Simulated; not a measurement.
# Hf (Im-3m): an equation of state far from equilibrium

How does Hf (Im-3m) respond to strong compression and slight expansion? Whether the element takes this structure at low temperature is a separate question.

Method: DFT PBEsol, scalar-relativistic, plane waves, PAW.

## 1. Starting point

Symmetry: Im-3m, No. 229, cubic system. The conventional cell has a = 3.491 Å, b = 3.491 Å, c = 3.491 Å, α = 90.00°, β = 90.00°, γ = 90.00°. Hf (site symmetry m-3m) is surrounded by 8 Hf at 3.02 Å.

Structure file:

```
Hf
1.0
    -1.74530    1.74530    1.74530
     1.74530   -1.74530    1.74530
     1.74530    1.74530   -1.74530
Hf
1
Direct
  0.00000 0.00000 0.00000
```

An earlier run at PBEsol left this cell at 21.265 Å³/atom and -0.01 GPa (18×18×18 mesh).

## 2. Volume × 0.96

File input.yaml:

```yaml
crystal:
  lattice:
    - [-1.7217163354, 1.7217163354, 1.7217163354]
    - [1.7217163354, -1.7217163354, 1.7217163354]
    - [1.7217163354, 1.7217163354, -1.7217163354]
  atoms:
    - { symbol: Hf, position: [0.0, 0.0, 0.0] }
basis:
  ecutwfc: 420
  ecutrho_ratio: 4
kpoints:
  mp_grid: { grid: [18, 18, 18] }
hamiltonian:
  xc: pbesol
scf:
  occupations: { method: gaussian, width: 0.05 }
output:
  forces: true
  stress: true
  eigenvalues: true
```

The run is started by

```bash
> dft run input.yaml --threads 1 --pin off --max-ram 2560MiB --backend cpu --events-out ev --progress --plain --runs-dir out
```

Log, cut to the lines that bear on the results:

```text
Warning: RAYON_NUM_THREADS=1 ignored (pool sized by the plan → 1); use --threads N
[...]
Pseudopotentials: kind: paw
Pseudopotential: Hf, paw, valence charge 26, recommended cutoff 420 eV (normal), Hf.paw
Functional definition: PBEsol
[...]
Crystal: 1 atoms, lattice volume = 20.415 Å³
Basis set: ecut = 420 eV, 381 PW (Γ), exchange–correlation on 40×40×40 points (8 copies of the dense FFT grid, shifted against one another)
Bands: 17, of which v1, the nominal top of the filled ones, is band 13 counted from 1 (12 counted from 0)
Symmetry: 48 space group operations
Space group: Im-3m (ITA 229), of the structure as read, at distance tolerance 2.7e-5 Å
k-points: 195 of 5832
[...]
SCF iter   1: F=—  HF=-15597.848142 eV  |F-HF|=—  |Δ(HF+E_count)|=         —  Δρ=3.99e-3  dr2=1.75e-3  ethr=1.77e-3  ⟨swp⟩=5.7  Hψ=14914  notcnv=0
[...]
SCF iter   8: F=-15597.847794 eV  HF=-15597.847794 eV  |F-HF|=1.81e-9  |Δ(HF+E_count)|=  3.44e-10  Δρ=1.18e-6  dr2=9.69e-11  ethr=7.54e-12  ⟨swp⟩=4.7  Hψ=11905  notcnv=0
[...]
SCF converged after 8 iterations
Free energy (F): -15597.847794 eV
[...]
E sigma→0 (E₀):  -15597.846570 eV
Entropy (-TS):   -0.002448 eV (-2.448 meV/atom)
Fermi energy:    21.448529 eV
[...]
--- Forces (eV/Å), atoms counted from 1 ---
  atom   1  Hf    -0.00000000     0.00000000     0.00000000
[...]
--- Stress (GPa, compression-positive) ---
        4.635668       0.000000      -0.000000
       -0.000000       4.635668      -0.000000
       -0.000000       0.000000       4.635668
  P = ⅓ Tr σ = 4.6357 GPa (46.357 kbar)
--- Band table (eV; the first three rows and the last of 195) ---
  k-point 0: bands = ["-39.8212", "-7.9881", "-7.9881", "-7.9881", "10.2223", "10.2223", "10.2223", "10.3191", "10.3191", "10.3191", "10.3594", "14.1398", "23.0158", "23.0158", "23.0158", "26.0820", "26.0820"]
[...]
```

Wall time 4.9 s (1 thread of AMD EPYC 7R43 (Zen 3), shared host); peak memory 0.4 GiB.

Read off: volume 20.415 Å³/atom, pressure 4.64 GPa, metallic.

## 3. Volume × 1.04

Changes to input.yaml since step 2:

```diff
@@ -2,5 +2,5 @@
   lattice:
-    - [-1.7217163354, 1.7217163354, 1.7217163354]
-    - [1.7217163354, -1.7217163354, 1.7217163354]
-    - [1.7217163354, 1.7217163354, -1.7217163354]
+    - [-1.7682715875, 1.7682715875, 1.7682715875]
+    - [1.7682715875, -1.7682715875, 1.7682715875]
+    - [1.7682715875, 1.7682715875, -1.7682715875]
   atoms:
```

The run is started by

```bash
> dft run input.yaml --threads 1 --pin off --max-ram 2560MiB --backend cpu --events-out ev --progress --plain --runs-dir out
```

Log, cut to the lines that bear on the results:

```text
Warning: RAYON_NUM_THREADS=1 ignored (pool sized by the plan → 1); use --threads N
[...]
[... 3 set-up lines as earlier in the session ...]
[...]
Crystal: 1 atoms, lattice volume = 22.116 Å³
Basis set: ecut = 420 eV, 429 PW (Γ), exchange–correlation on 48×48×48 points (8 copies of the dense FFT grid, shifted against one another)
Bands: 17, of which v1, the nominal top of the filled ones, is band 13 counted from 1 (12 counted from 0)
[... 1 set-up line as earlier in the session ...]
Space group: Im-3m (ITA 229), of the structure as read, at distance tolerance 2.8e-5 Å
k-points: 195 of 5832
[...]
SCF iter   1: F=—  HF=-15597.849373 eV  |F-HF|=—  |Δ(HF+E_count)|=         —  Δρ=3.36e-3  dr2=1.42e-3  ethr=1.77e-3  ⟨swp⟩=5.2  Hψ=14175  notcnv=0
[...]
SCF iter   7: F=-15597.849153 eV  HF=-15597.849153 eV  |F-HF|=9.99e-9  |Δ(HF+E_count)|=   6.50e-9  Δρ=1.66e-6  dr2=3.39e-10  ethr=2.33e-11  ⟨swp⟩=4.2  Hψ=11416  notcnv=0
[...]
SCF converged after 7 iterations
Free energy (F): -15597.849153 eV
[...]
E sigma→0 (E₀):  -15597.847864 eV
Entropy (-TS):   -0.002579 eV (-2.579 meV/atom)
Fermi energy:    19.650960 eV
[...]
--- Forces (eV/Å), atoms counted from 1 ---
  atom   1  Hf     0.00000000     0.00000000     0.00000000
[...]
--- Stress (GPa, compression-positive) ---
       -3.850113      -0.000000       0.000000
       -0.000000      -3.850113      -0.000000
        0.000000      -0.000000      -3.850113
  P = ⅓ Tr σ = -3.8501 GPa (-38.501 kbar)
--- Band table (eV; the first three rows and the last of 195) ---
  k-point 0: bands = ["-41.8311", "-10.0875", "-10.0875", "-10.0875", "8.1998", "8.1998", "8.1998", "8.2753", "8.2753", "8.2753", "8.3069", "12.5776", "21.1545", "21.1545", "21.1545", "23.9824", "23.9824"]
[...]
```

Run time: 4.8 s. Hardware: 1 thread of AMD EPYC 7R43 (Zen 3), shared host; peak memory 0.4 GiB.

Read off: volume 22.116 Å³/atom, pressure -3.85 GPa, no gap.

## 4. Volume × 0.92

Changes to input.yaml since step 3:

```diff
@@ -2,5 +2,5 @@
   lattice:
-    - [-1.7682715875, 1.7682715875, 1.7682715875]
-    - [1.7682715875, -1.7682715875, 1.7682715875]
-    - [1.7682715875, 1.7682715875, -1.7682715875]
+    - [-1.697463579, 1.697463579, 1.697463579]
+    - [1.697463579, -1.697463579, 1.697463579]
+    - [1.697463579, 1.697463579, -1.697463579]
   atoms:
```

The run is started by

```bash
> dft run input.yaml --threads 1 --pin off --max-ram 2560MiB --backend cpu --events-out ev --progress --plain --runs-dir out
```

Log, cut to the lines that bear on the results:

```text
Warning: RAYON_NUM_THREADS=1 ignored (pool sized by the plan → 1); use --threads N
[...]
[... 3 set-up lines as earlier in the session ...]
[...]
Crystal: 1 atoms, lattice volume = 19.564 Å³
Basis set: ecut = 420 eV, 381 PW (Γ), exchange–correlation on 40×40×40 points (8 copies of the dense FFT grid, shifted against one another)
Bands: 17, of which v1, the nominal top of the filled ones, is band 13 counted from 1 (12 counted from 0)
[... 2 set-up lines as earlier in the session ...]
k-points: 195 of 5832
[...]
SCF iter   1: F=—  HF=-15597.809175 eV  |F-HF|=—  |Δ(HF+E_count)|=         —  Δρ=4.37e-3  dr2=2.04e-3  ethr=1.77e-3  ⟨swp⟩=5.6  Hψ=15112  notcnv=0
[...]
SCF iter   8: F=-15597.808844 eV  HF=-15597.808844 eV  |F-HF|=1.46e-9  |Δ(HF+E_count)|=   3.02e-9  Δρ=1.25e-6  dr2=1.59e-10  ethr=1.15e-11  ⟨swp⟩=4.8  Hψ=12153  notcnv=0
[...]
SCF converged after 8 iterations
Free energy (F): -15597.808844 eV
[...]
E sigma→0 (E₀):  -15597.807671 eV
Entropy (-TS):   -0.002346 eV (-2.346 meV/atom)
Fermi energy:    22.446987 eV
[...]
--- Forces (eV/Å), atoms counted from 1 ---
  atom   1  Hf    -0.00000000    -0.00000000     0.00000000
[...]
--- Stress (GPa, compression-positive) ---
       10.174576       0.000000      -0.000000
        0.000000      10.174576       0.000000
        0.000000      -0.000000      10.174576
  P = ⅓ Tr σ = 10.1746 GPa (101.746 kbar)
--- Band table (eV; the first three rows and the last of 195) ---
  k-point 0: bands = ["-38.7141", "-6.8206", "-6.8206", "-6.8206", "11.3392", "11.3392", "11.3392", "11.4496", "11.4496", "11.4496", "11.4949", "15.0325", "24.0534", "24.0534", "24.0534", "27.2512", "27.2512"]
[...]
```

Wall time 5 s (1 thread of AMD EPYC 7R43 (Zen 3), shared host); peak memory 0.4 GiB.

Result: volume 19.564 Å³/atom, pressure 10.17 GPa, a metal on this mesh.

## 5. Volume × 0.88

Changes to input.yaml since step 4:

```diff
@@ -2,5 +2,5 @@
   lattice:
-    - [-1.697463579, 1.697463579, 1.697463579]
-    - [1.697463579, -1.697463579, 1.697463579]
-    - [1.697463579, 1.697463579, -1.697463579]
+    - [-1.6724972526, 1.6724972526, 1.6724972526]
+    - [1.6724972526, -1.6724972526, 1.6724972526]
+    - [1.6724972526, 1.6724972526, -1.6724972526]
   atoms:
```

The run is started by

```bash
> dft run input.yaml --threads 1 --pin off --max-ram 2560MiB --backend cpu --events-out ev --progress --plain --runs-dir out
```

Log, cut to the lines that bear on the results:

```text
Warning: RAYON_NUM_THREADS=1 ignored (pool sized by the plan → 1); use --threads N
[...]
[... 3 set-up lines as earlier in the session ...]
[...]
Crystal: 1 atoms, lattice volume = 18.714 Å³
Basis set: ecut = 420 eV, 369 PW (Γ), exchange–correlation on 40×40×40 points (8 copies of the dense FFT grid, shifted against one another)
Bands: 17, of which v1, the nominal top of the filled ones, is band 13 counted from 1 (12 counted from 0)
[... 2 set-up lines as earlier in the session ...]
k-points: 195 of 5832
[...]
SCF iter   1: F=—  HF=-15597.738912 eV  |F-HF|=—  |Δ(HF+E_count)|=         —  Δρ=4.73e-3  dr2=2.25e-3  ethr=1.77e-3  ⟨swp⟩=5.7  Hψ=15222  notcnv=0
[...]
SCF iter   8: F=-15597.738539 eV  HF=-15597.738539 eV  |F-HF|=1.97e-9  |Δ(HF+E_count)|=   2.18e-8  Δρ=1.24e-6  dr2=2.77e-10  ethr=2.85e-11  ⟨swp⟩=5.1  Hψ=12627  notcnv=0
[...]
SCF converged after 8 iterations
Free energy (F): -15597.738539 eV
[...]
E sigma→0 (E₀):  -15597.737453 eV
Entropy (-TS):   -0.002172 eV (-2.172 meV/atom)
Fermi energy:    23.548909 eV
[...]
--- Forces (eV/Å), atoms counted from 1 ---
  atom   1  Hf     0.00000000    -0.00000000     0.00000000
[...]
--- Stress (GPa, compression-positive) ---
       16.435066       0.000000       0.000000
        0.000000      16.435066       0.000000
        0.000000      -0.000000      16.435066
  P = ⅓ Tr σ = 16.4351 GPa (164.351 kbar)
--- Band table (eV; the first three rows and the last of 195) ---
  k-point 0: bands = ["-37.5247", "-5.5573", "-5.5573", "-5.5573", "12.5410", "12.5410", "12.5410", "12.6672", "12.6672", "12.6672", "12.7183", "16.0148", "25.1766", "25.1766", "25.1766", "28.5151", "28.5151"]
[...]
```

Run time: 6.6 s. Hardware: 1 thread of AMD EPYC 7R43 (Zen 3), shared host; peak memory 0.38 GiB.

Result: volume 18.714 Å³/atom, pressure 16.44 GPa, metallic.

## 6. Volume × 0.84

Changes to input.yaml since step 5:

```diff
@@ -2,5 +2,5 @@
   lattice:
-    - [-1.6724972526, 1.6724972526, 1.6724972526]
-    - [1.6724972526, -1.6724972526, 1.6724972526]
-    - [1.6724972526, 1.6724972526, -1.6724972526]
+    - [-1.6467624329, 1.6467624329, 1.6467624329]
+    - [1.6467624329, -1.6467624329, 1.6467624329]
+    - [1.6467624329, 1.6467624329, -1.6467624329]
   atoms:
```

The run is started by

```bash
> dft run input.yaml --threads 1 --pin off --max-ram 2560MiB --backend cpu --events-out ev --progress --plain --runs-dir out
```

Log, cut to the lines that bear on the results:

```text
Warning: RAYON_NUM_THREADS=1 ignored (pool sized by the plan → 1); use --threads N
[...]
[... 3 set-up lines as earlier in the session ...]
[...]
Crystal: 1 atoms, lattice volume = 17.863 Å³
Basis set: ecut = 420 eV, 369 PW (Γ), exchange–correlation on 40×40×40 points (8 copies of the dense FFT grid, shifted against one another)
Bands: 17, of which v1, the nominal top of the filled ones, is band 13 counted from 1 (12 counted from 0)
[... 1 set-up line as earlier in the session ...]
Space group: Im-3m (ITA 229), of the structure as read, at distance tolerance 2.6e-5 Å
k-points: 195 of 5832
[...]
SCF iter   1: F=—  HF=-15597.632310 eV  |F-HF|=—  |Δ(HF+E_count)|=         —  Δρ=4.86e-3  dr2=2.19e-3  ethr=1.77e-3  ⟨swp⟩=5.6  Hψ=15337  notcnv=0
[...]
SCF iter   7: F=-15597.632305 eV  HF=-15597.632306 eV  |F-HF|=7.41e-8  |Δ(HF+E_count)|=   2.57e-7  Δρ=7.31e-6  dr2=9.30e-9  ethr=3.24e-10  ⟨swp⟩=5.3  Hψ=13637  notcnv=0
[...]
SCF converged after 7 iterations
Free energy (F): -15597.632305 eV
[...]
E sigma→0 (E₀):  -15597.631501 eV
Entropy (-TS):   -0.001608 eV (-1.608 meV/atom)
Fermi energy:    24.772588 eV
[...]
--- Forces (eV/Å), atoms counted from 1 ---
  atom   1  Hf     0.00000000     0.00000000    -0.00000000
[...]
--- Stress (GPa, compression-positive) ---
       23.919413       0.000000      -0.000000
       -0.000000      23.919413       0.000000
        0.000000      -0.000000      23.919413
  P = ⅓ Tr σ = 23.9194 GPa (239.194 kbar)
--- Band table (eV; the first three rows and the last of 195) ---
  k-point 0: bands = ["-36.2498", "-4.1910", "-4.1910", "-4.1910", "13.8325", "13.8325", "13.8325", "13.9777", "13.9777", "13.9777", "14.0352", "17.1005", "26.3937", "26.3937", "26.3937", "29.8837", "29.8837"]
[...]
```

Run time: 4.5 s. Hardware: 1 thread of AMD EPYC 7R43 (Zen 3), shared host; peak memory 0.39 GiB.

This gives: volume 17.863 Å³/atom, pressure 23.92 GPa, a metal on this mesh.

## 7. Volume × 0.8

File input.yaml:

```yaml
crystal:
  lattice:
    - [-1.6201971031, 1.6201971031, 1.6201971031]
    - [1.6201971031, -1.6201971031, 1.6201971031]
    - [1.6201971031, 1.6201971031, -1.6201971031]
  atoms:
    - { symbol: Hf, position: [0.0, 0.0, 0.0] }
basis:
  ecutwfc: 420
  ecutrho_ratio: 4
kpoints:
  mp_grid: { grid: [20, 20, 20] }
hamiltonian:
  xc: pbesol
scf:
  occupations: { method: gaussian, width: 0.05 }
output:
  forces: true
  stress: true
  eigenvalues: true
```

The run is started by

```bash
> dft run input.yaml --threads 1 --pin off --max-ram 2560MiB --backend cpu --events-out ev --progress --plain --runs-dir out
```

Log, cut to the lines that bear on the results:

```text
Warning: RAYON_NUM_THREADS=1 ignored (pool sized by the plan → 1); use --threads N
[...]
[... 3 set-up lines as earlier in the session ...]
[...]
Crystal: 1 atoms, lattice volume = 17.012 Å³
Basis set: ecut = 420 eV, 321 PW (Γ), exchange–correlation on 40×40×40 points (8 copies of the dense FFT grid, shifted against one another)
Bands: 17, of which v1, the nominal top of the filled ones, is band 13 counted from 1 (12 counted from 0)
[... 2 set-up lines as earlier in the session ...]
k-points: 256 of 8000
[...]
SCF iter   1: F=—  HF=-15597.478334 eV  |F-HF|=—  |Δ(HF+E_count)|=         —  Δρ=4.45e-3  dr2=1.83e-3  ethr=1.77e-3  ⟨swp⟩=5.2  Hψ=19984  notcnv=0
[...]
SCF iter   7: F=-15597.479143 eV  HF=-15597.479143 eV  |F-HF|=2.25e-9  |Δ(HF+E_count)|=   2.54e-8  Δρ=3.61e-6  dr2=2.06e-9  ethr=7.38e-11  ⟨swp⟩=4.7  Hψ=16003  notcnv=0
[...]
SCF converged after 7 iterations
Free energy (F): -15597.479143 eV
[...]
E sigma→0 (E₀):  -15597.478380 eV
Entropy (-TS):   -0.001525 eV (-1.525 meV/atom)
Fermi energy:    26.080783 eV
[...]
--- Forces (eV/Å), atoms counted from 1 ---
  atom   1  Hf    -0.00000000     0.00000000     0.00000000
[...]
--- Stress (GPa, compression-positive) ---
       34.354594      -0.000000       0.000000
       -0.000000      34.354594       0.000000
       -0.000000       0.000000      34.354594
  P = ⅓ Tr σ = 34.3546 GPa (343.546 kbar)
--- Band table (eV; the first three rows and the last of 256) ---
  k-point 0: bands = ["-34.8836", "-2.7119", "-2.7119", "-2.7119", "15.2242", "15.2242", "15.2242", "15.3918", "15.3918", "15.3918", "15.4571", "18.3067", "27.7149", "27.7149", "27.7149", "31.3696", "31.3696"]
[...]
```

Wall time 4.6 s (1 thread of AMD EPYC 7R43 (Zen 3), shared host); peak memory 0.4 GiB.

Read off: volume 17.012 Å³/atom, pressure 34.35 GPa, a metal on this mesh.

## 8. Volume × 0.76

Changes to input.yaml since step 7:

```diff
@@ -2,5 +2,5 @@
   lattice:
-    - [-1.6201971031, 1.6201971031, 1.6201971031]
-    - [1.6201971031, -1.6201971031, 1.6201971031]
-    - [1.6201971031, 1.6201971031, -1.6201971031]
+    - [-1.5927308292, 1.5927308292, 1.5927308292]
+    - [1.5927308292, -1.5927308292, 1.5927308292]
+    - [1.5927308292, 1.5927308292, -1.5927308292]
   atoms:
```

The run is started by

```bash
> dft run input.yaml --threads 1 --pin off --max-ram 2560MiB --backend cpu --events-out ev --progress --plain --runs-dir out
```

Log, cut to the lines that bear on the results:

```text
Warning: RAYON_NUM_THREADS=1 ignored (pool sized by the plan → 1); use --threads N
[...]
[... 3 set-up lines as earlier in the session ...]
[...]
Crystal: 1 atoms, lattice volume = 16.162 Å³
Basis set: ecut = 420 eV, 321 PW (Γ), exchange–correlation on 40×40×40 points (8 copies of the dense FFT grid, shifted against one another)
Bands: 17, of which v1, the nominal top of the filled ones, is band 13 counted from 1 (12 counted from 0)
[... 1 set-up line as earlier in the session ...]
Space group: Im-3m (ITA 229), of the structure as read, at distance tolerance 2.5e-5 Å
k-points: 256 of 8000
[...]
SCF iter   1: F=—  HF=-15597.265990 eV  |F-HF|=—  |Δ(HF+E_count)|=         —  Δρ=4.51e-3  dr2=1.61e-3  ethr=1.77e-3  ⟨swp⟩=5.5  Hψ=20243  notcnv=0
[...]
SCF iter   7: F=-15597.268016 eV  HF=-15597.268016 eV  |F-HF|=1.17e-9  |Δ(HF+E_count)|=   2.08e-8  Δρ=3.18e-6  dr2=1.46e-9  ethr=7.88e-11  ⟨swp⟩=4.8  Hψ=16411  notcnv=0
[...]
SCF converged after 7 iterations
Free energy (F): -15597.268016 eV
[...]
E sigma→0 (E₀):  -15597.267213 eV
Entropy (-TS):   -0.001605 eV (-1.605 meV/atom)
Fermi energy:    27.527627 eV
[...]
--- Forces (eV/Å), atoms counted from 1 ---
  atom   1  Hf    -0.00000000    -0.00000000     0.00000000
[...]
--- Stress (GPa, compression-positive) ---
       45.445875      -0.000000      -0.000000
        0.000000      45.445875       0.000000
        0.000000       0.000000      45.445875
  P = ⅓ Tr σ = 45.4459 GPa (454.459 kbar)
--- Band table (eV; the first three rows and the last of 256) ---
  k-point 0: bands = ["-33.3960", "-1.0846", "-1.0846", "-1.0846", "16.7427", "16.7427", "16.7427", "16.9370", "16.9370", "16.9370", "17.0115", "19.6556", "29.1666", "29.1666", "29.1666", "32.9980", "32.9980"]
[...]
```

It took 4.8 s on 1 thread of AMD EPYC 7R43 (Zen 3), shared host; peak memory 0.41 GiB.

Result: volume 16.162 Å³/atom, pressure 45.45 GPa, no gap.

## 9. Volume × 0.72

Changes to input.yaml since step 8:

```diff
@@ -2,5 +2,5 @@
   lattice:
-    - [-1.5927308292, 1.5927308292, 1.5927308292]
-    - [1.5927308292, -1.5927308292, 1.5927308292]
-    - [1.5927308292, 1.5927308292, -1.5927308292]
+    - [-1.564283104, 1.564283104, 1.564283104]
+    - [1.564283104, -1.564283104, 1.564283104]
+    - [1.564283104, 1.564283104, -1.564283104]
   atoms:
```

The run is started by

```bash
> dft run input.yaml --threads 1 --pin off --max-ram 2560MiB --backend cpu --events-out ev --progress --plain --runs-dir out
```

Log, cut to the lines that bear on the results:

```text
Warning: RAYON_NUM_THREADS=1 ignored (pool sized by the plan → 1); use --threads N
[...]
[... 3 set-up lines as earlier in the session ...]
[...]
Crystal: 1 atoms, lattice volume = 15.311 Å³
Basis set: ecut = 420 eV, 321 PW (Γ), exchange–correlation on 40×40×40 points (8 copies of the dense FFT grid, shifted against one another)
Bands: 17, of which v1, the nominal top of the filled ones, is band 13 counted from 1 (12 counted from 0)
[... 2 set-up lines as earlier in the session ...]
k-points: 256 of 8000
[...]
SCF iter   1: F=—  HF=-15596.988803 eV  |F-HF|=—  |Δ(HF+E_count)|=         —  Δρ=4.48e-3  dr2=1.26e-3  ethr=1.77e-3  ⟨swp⟩=5.6  Hψ=20602  notcnv=0
[...]
SCF iter   7: F=-15596.992399 eV  HF=-15596.992399 eV  |F-HF|=2.18e-9  |Δ(HF+E_count)|=   5.21e-8  Δρ=3.38e-6  dr2=1.55e-9  ethr=1.09e-10  ⟨swp⟩=5.2  Hψ=17500  notcnv=0
[...]
SCF converged after 7 iterations
Free energy (F): -15596.992399 eV
[...]
E sigma→0 (E₀):  -15596.992003 eV
Entropy (-TS):   -0.000793 eV (-0.793 meV/atom)
Fermi energy:    29.170775 eV
[...]
--- Forces (eV/Å), atoms counted from 1 ---
  atom   1  Hf    -0.00000000    -0.00000000    -0.00000000
[...]
--- Stress (GPa, compression-positive) ---
       59.048641       0.000000      -0.000000
       -0.000000      59.048641      -0.000000
       -0.000000      -0.000000      59.048641
  P = ⅓ Tr σ = 59.0486 GPa (590.486 kbar)
--- Band table (eV; the first three rows and the last of 256) ---
  k-point 0: bands = ["-31.7814", "0.7043", "0.7043", "0.7043", "18.3987", "18.3987", "18.3987", "18.6252", "18.6252", "18.6252", "18.7110", "21.1731", "30.7633", "30.7633", "30.7633", "34.7863", "34.7863"]
[...]
```

Run time: 4.9 s. Hardware: 1 thread of AMD EPYC 7R43 (Zen 3), shared host; peak memory 0.4 GiB.

Read off: volume 15.311 Å³/atom, pressure 59.05 GPa, metallic.

## 10. The curve

| volume (Å³/atom) | energy above the lowest (meV/atom) | pressure (GPa) | gap on the mesh (eV) | space group |
| --- | --- | --- | --- | --- |
| 15.311 | 866.3 | 59.0 | 0.00 | Im-3m |
| 16.162 | 591.1 | 45.4 | 0.00 | Im-3m |
| 17.012 | 379.9 | 34.4 | 0.00 | Im-3m |
| 17.863 | 226.8 | 23.9 | 0.00 | Im-3m |
| 18.714 | 120.9 | 16.4 | 0.00 | Im-3m |
| 19.564 | 50.6 | 10.2 | 0.00 | Im-3m |
| 20.415 | 11.7 | 4.6 | 0.00 | Im-3m |
| 21.265 | 0.0 | 0.0 | 0.00 | Im-3m |
| 22.116 | 10.4 | -3.9 | 0.00 | Im-3m |

## 11. Results

| quantity | value |
| --- | --- |
| range of pressure | -3.9 to 59.0 GPa |
| V0 (fit) | 21.28 Å³/atom |
| B0 (fit) | 103 GPa |
| B0′ (fit) | 3.51 |

A third-order Birch-Murnaghan fit follows the points with an rms miss of 0.68 meV/atom. The k mesh is not the same at all volumes. Symmetry fixes shape and sites, so only the volume changes. Other structures may be lower in enthalpy at these pressures. Spin–orbit coupling is left out, though the cell holds Hf; in elements this heavy it can shift levels and gaps by tenths of an eV.
